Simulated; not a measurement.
# H4SSiTeZn: one molecule under many settings, part 2 of 2

Gaussian basis; the settings change from run to run. The steps go on from the part before.

**9. r2SCAN0/x2c-TZVPPall**

Set apart from the defaults: charge -1, multiplicity 2, finite nuclei, D4 dispersion, high accuracy.

Input file in.yaml:

```yaml
crystal:
  periodic: [false, false, false]
  atoms:
    - {symbol: Zn, position_ang: [-0.866841, 0.845093, -1.495231]}
    - {symbol: S, position_ang: [1.208605, 0.009542, -1.485654]}
    - {symbol: Si, position_ang: [1.160189, -0.231912, 0.589760]}
    - {symbol: Te, position_ang: [-1.237747, 0.024435, 1.388029]}
    - {symbol: H, position_ang: [-2.122937, 1.495250, -2.107606]}
    - {symbol: H, position_ang: [1.846068, 0.841568, 1.354306]}
    - {symbol: H, position_ang: [1.663361, -1.551476, 1.045181]}
    - {symbol: H, position_ang: [-1.650698, -1.432489, 0.711214]}
basis:
  gaussian: {orbitals: x2c-TZVPPall, nuclear_model: gaussian}
total_charge: -1
magnetization: {spin_polarized: true, initial_magnetization: 1}
hamiltonian: {xc: {name: r2SCAN0}, dispersion: d4}
accuracy: high
output: {forces: true}
```

Launch:

```sh
$ dft run in.yaml --threads 4 --pin off --events-out ev --progress --plain --max-ram 10444MiB
```

The log of the run:

```text
Functional definition: r2SCAN0
  name "r2SCAN0"
  cite "Bursch, Neugebauer, Ehlert & Grimme, J. Chem. Phys. 156, 134105 (2022) doi:10.1063/5.0086040"
  cite "Furness, Kaplan, Ning, Perdew & Sun, J. Phys. Chem. Lett. 11, 8208 (2020) doi:10.1021/acs.jpclett.0c02405"
  cite "Furness, Kaplan, Ning, Perdew & Sun, J. Phys. Chem. Lett. 11, 9248 (2020) doi:10.1021/acs.jpclett.0c03077"
  parent r2scan
  parameter a = 0.25
  parameter k0 = 0.174
  parameter k1 = 0.065
  parameter a1 = 4.9479
  exchange = (1 - a)*r2scan_x(k0 = k0, k1 = k1, a1 = a1) + a*exact_x
  correlation = r2scan_c
4526 factors; integrals over basis functions are off by at most 3.5e-8 eV
mean field evaluation 1: about -252556.7391 eV, gradient 2.6e1 eV
mean field evaluation 2: about -252554.4866 eV, gradient 5.0e1 eV
mean field evaluation 4: about -252558.4679 eV, gradient 1.4e0 eV
mean field evaluation 8: about -252558.6107 eV, gradient 2.1e-1 eV
mean field evaluation 16: about -252558.6137 eV, gradient 1.7e-2 eV
mean field evaluation 32: about -252558.6137 eV, gradient 4.3e-5 eV
mean field evaluation 64: about -252557.6375 eV, gradient 6.9e0 eV
mean field -252558.61368992 eV, -9281.3578627277 hartree, gradient 8.0e-8 eV, S^2 0.759422; 6 other end points of the search recorded, 0 dependent functions left out
the calculation of the forces begins
reference -252558.61369293 eV, -9281.3578628384 hartree; 59, 58 occupied and 205, 206 virtual orbitals, 4526 factors
Total energy: -252558.71149542 eV, -9281.3614570134 hartree
Relativity: scalar
Atom 0 at    -0.866841     0.845093    -1.495231 Å, force    -0.001783     0.004042     0.658803 eV/Å
Atom 1 at     1.208605     0.009542    -1.485654 Å, force     0.280565     0.116128    -0.649874 eV/Å
Atom 2 at     1.160189    -0.231912     0.589760 Å, force    -0.097780    -0.625448     0.138064 eV/Å
Atom 3 at    -1.237747     0.024435     1.388029 Å, force    -1.147370     2.213254     0.878606 eV/Å
Atom 4 at    -2.122937     1.495250    -2.107606 Å, force    -0.000193    -0.024482    -0.191608 eV/Å
Atom 5 at     1.846068     0.841568     1.354306 Å, force     0.137053    -0.007323    -0.065908 eV/Å
Atom 6 at     1.663361    -1.551476     1.045181 Å, force     0.597966    -0.188777    -0.107986 eV/Å
Atom 7 at    -1.650698    -1.432489     0.711214 Å, force     0.231540    -1.487393    -0.660095 eV/Å
Dipole moment:    -0.209345     0.148378     0.067153 e Å
```

Wall time 87 s (4 threads of Intel Xeon Platinum 8488C, shared host); peak memory 3.1 GiB.

Largest force 2.643 eV/Å, ⟨S²⟩ 0.759.

**10. PBE0-DH/def2-SVP**

in.yaml, as its differences from that of step 9:

```diff
@@ -12,7 +12,4 @@
 basis:
-  gaussian: {orbitals: x2c-TZVPPall, nuclear_model: gaussian}
-total_charge: -1
-magnetization: {spin_polarized: true, initial_magnetization: 1}
-hamiltonian: {xc: {name: r2SCAN0}, dispersion: d4}
-accuracy: high
+  gaussian: {orbitals: def2-SVP}
+hamiltonian: {xc: {name: PBE0-DH}}
 output: {forces: true}
```

Same command.

The log of the run:

```text
Functional definition: PBE0-DH
  name "PBE0-DH"
  cite "Brémond & Adamo, J. Chem. Phys. 135, 024106 (2011) doi:10.1063/1.3604569"
  cite "Perdew, Burke & Ernzerhof, Phys. Rev. Lett. 77, 3865 (1996) doi:10.1103/PhysRevLett.77.3865"
  parameter a = 1/2
  parameter c = 1/8
  exchange = (1 - a)*pbe_x + a*exact_x
  correlation = (1 - c)*pbe_c + c*(mp2_os + mp2_ss)
1163 factors; integrals over basis functions are off by at most 1.1e-3 eV
mean field evaluation 1: about -74455.7906 eV, gradient 2.1e1 eV
mean field evaluation 2: about -74455.9596 eV, gradient 2.1e1 eV
mean field evaluation 4: about -74457.0239 eV, gradient 2.0e0 eV
mean field evaluation 8: about -74457.0320 eV, gradient 1.6e-1 eV
mean field evaluation 16: about -74457.0320 eV, gradient 2.2e-4 eV
mean field -74457.03203811 eV, -2736.2454586116 hartree, gradient 3.2e-6 eV, S^2 0.000000; 0 other end points of the search recorded, 0 dependent functions left out
19 core orbitals not correlated, not the lowest: weight in the atoms' cores, before any rotation towards them, 1.000 or more for the frozen orbitals, at most 0.000 for the correlated occupied ones
reference -74457.03206031 eV, -2736.2454594272 hartree; 25, 25 occupied and 69, 69 virtual orbitals, 1163 factors
second order -24.08709354 eV of doubles, -0.00000000 eV of singles
the calculation of the forces begins
Total energy: -74460.04294700 eV, -2736.3561074723 hartree
Atom 0 at    -0.866841     0.845093    -1.495231 Å, force    -0.095816     0.066360     0.000659 eV/Å
Atom 1 at     1.208605     0.009542    -1.485654 Å, force     0.072770    -0.050968    -0.080082 eV/Å
Atom 2 at     1.160189    -0.231912     0.589760 Å, force     0.160225    -0.020751     0.023844 eV/Å
Atom 3 at    -1.237747     0.024435     1.388029 Å, force    -0.068041    -0.045224     0.008059 eV/Å
Atom 4 at    -2.122937     1.495250    -2.107606 Å, force    -0.032917     0.019255    -0.034046 eV/Å
Atom 5 at     1.846068     0.841568     1.354306 Å, force    -0.022107     0.007068     0.028034 eV/Å
Atom 6 at     1.663361    -1.551476     1.045181 Å, force    -0.018186    -0.002849     0.030941 eV/Å
Atom 7 at    -1.650698    -1.432489     0.711214 Å, force     0.004072     0.027109     0.022592 eV/Å
Dipole moment:    -0.157533    -0.088503     0.363273 e Å
```

Wall time 3.8 s (4 threads of Intel Xeon Platinum 8488C, shared host).

Largest force 0.163 eV/Å, dipole 1.95 D.

**11. All runs side by side**

```
               level  charge  multiplicity              geometry  functions  energy (eV)   time
    wB97X-V/def2-SVP       0             1               relaxed        113   -74472.193  4.3 s
    SPW92/def2-TZVPP       0             3                shaken        254   -74331.223    8 s
      RPA/def2-TZVPD       1             2               relaxed        235   -74426.686   65 s
     wB97/def2-TZVPD      -1             2  shaken, point charge        235   -74502.077    8 s
       B3LYP5/STO-3G      -1             2                shaken         67  -244618.049   30 s
 r2SCAN0/def2-mTZVPP       0             1               relaxed        143   -74492.684  2.7 s
 r2SCANh/def2-mTZVPP       0             1               relaxed        143   -74493.842   16 s
r2SCAN0/x2c-TZVPPall      -1             2               relaxed        264  -252558.711   87 s
    PBE0-DH/def2-SVP       0             1               relaxed        113   -74460.043  3.8 s
```

**12. Results**

What follows sums up all 2 parts.

```
                                         quantity                       value
                                             runs                           9
                                         quickest  r2SCAN0/def2-mTZVPP, 2.7 s
                                          slowest  r2SCAN0/x2c-TZVPPall, 87 s
spread of total energies, same state and geometry                     33.8 eV
                  dipole, same state and geometry              1.91 to 1.95 D
```

What this shows: Run time spans a factor of 33, from r2SCAN0/def2-mTZVPP to r2SCAN0/x2c-TZVPPall. The jobs differ in tasks and options as well as level. Total energies at one charge and spin differ by 34 eV between levels, so only differences within one level mean anything. At the PBE0-D4/def2-TZVP geometry and in the same state, the sound runs without point charges leave forces up to 0.25 eV/Å (r2SCANh/def2-mTZVPP).
